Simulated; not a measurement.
Runs of the program on HfTaN2. The structure is trigonal, space group R-3m (No. 166). Conventional cell: a = 3.173 Å, b = 3.173 Å, c = 15.403 Å, α = 90.00°, β = 90.00°, γ = 120.00°. Ta (site symmetry -3m) is surrounded by 6 N at 2.24 Å. Around Hf (site symmetry -3m) lie 6 N at 2.23 Å. N (site symmetry 3m) has 3 Hf at 2.23 Å and 3 Ta at 2.24 Å as nearest neighbours. The cell comes from a database or a generator and needn't be the stable form of this composition.

```csv
task,level,spin,k mesh,cutoff (eV),points for each segment of the path,gap on the mesh (eV),pressure (GPa),largest force (eV/Å)
band structure,r2SCAN,off,10 × 10 × 10,500,14,none,(b),0.09
band structure,PBEsol,"SOC, no magnetisation",10 × 10 × 10,420,14,none,-8.0,0.25
phonons,PBEsol,off,8 × 8 × 8,420,-,none,-,-
band structure,LDA,off,10 × 10 × 10,420,14,none,-14.1,(a)
```

Alike in all rows: potentials or basis built-in PAW; cell as given; smearing fermi-dirac 0.05 eV.

Task: Fill in the values left out.

Result: (a) 0.26; (b) -3.2.

Caveats: the PAW data sets come from PBE, with cores solved anew for the run's functional, which leaves a small shift of forces and pressure; spin-orbit coupling is left out, which moves the levels of the heavy elements (some runs).

A k mesh can miss the band edges, and rows without SOC leave out spin-orbit coupling on Hf, Ta.

A gap of «none» marks a metal or a gap under the smearing width.

Wall-clock times: LDA band structure (4 atoms), 8.8 s; r2SCAN band structure (4 atoms), 14 s; PBEsol band structure with spin-orbit coupling (4 atoms), 61 s; PBEsol phonon run, 2.1 min. They ran on 2 threads of Intel Xeon Platinum 8259CL (Skylake/Cascade Lake). Each time covers all that its run computed. The hosts were shared, and the program was a development build.
